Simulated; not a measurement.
# Li3Pb: the cost of one run


1 further run of the same task is left out (set aside as unsound or not needed).

**1. The structure to begin with**

It takes space group Fm-3m (No. 225, cubic). Conventional cell: a = 6.687 Å, b = 6.687 Å, c = 6.687 Å, α = 90.00°, β = 90.00°, γ = 90.00°. Li (site symmetry m-3m) is surrounded by 8 Li at 2.90 Å. Around Li (site symmetry -43m) lie 4 Li at 2.90 Å and 4 Pb at 2.90 Å. Around Pb (site symmetry m-3m) lie 8 Li at 2.90 Å.

Structure file:

```xyz
4
Lattice="0.0000 3.3435 3.3435 3.3435 0.0000 3.3435 3.3435 3.3435 0.0000" Properties=species:S:1:pos:R:3 pbc="T T T"
Li    3.3435    3.3435    3.3435
Li    1.6718    1.6718    1.6718
Li    5.0152    5.0152    5.0152
Pb    0.0000    0.0000    0.0000
```

The structure comes from the Crystallography Open Database.

**2. Functional and cell changed: r2SCAN**

The change: strain xx, yy, zz, yz, xz, xy = +4.0, +4.0, +4.0, +0.0, +0.0, +0.0 %.

input.yaml

```yaml
crystal:
  lattice:
    - [0.0, 3.478477095, 3.478477095]
    - [3.478477095, 0.0, 3.478477095]
    - [3.478477095, 3.478477095, 0.0]
  atoms:
    - { symbol: Li, position: [0.5, 0.5, 0.5] }
    - { symbol: Li, position: [0.25, 0.25, 0.25] }
    - { symbol: Li, position: [0.75, 0.75, 0.75] }
    - { symbol: Pb, position: [0.0, 0.0, 0.0] }
basis:
  ecutwfc: 500
kpoints:
  mp_grid: { grid: [12, 12, 12] }
hamiltonian:
  xc: r2scan
scf:
  occupations: { method: gaussian, width: 0.1 }
output:
  forces: true
  stress: true
  eigenvalues: true
```

Started as:

```
dft run input.yaml --threads 1 --pin off --max-ram 1331MiB --backend cpu --events-out ev --progress --plain --runs-dir out
```

What time and memory should one allow on 1 thread of an x86-64 CPU, shared host?

About 26 s, with a peak of 0.63 GiB.
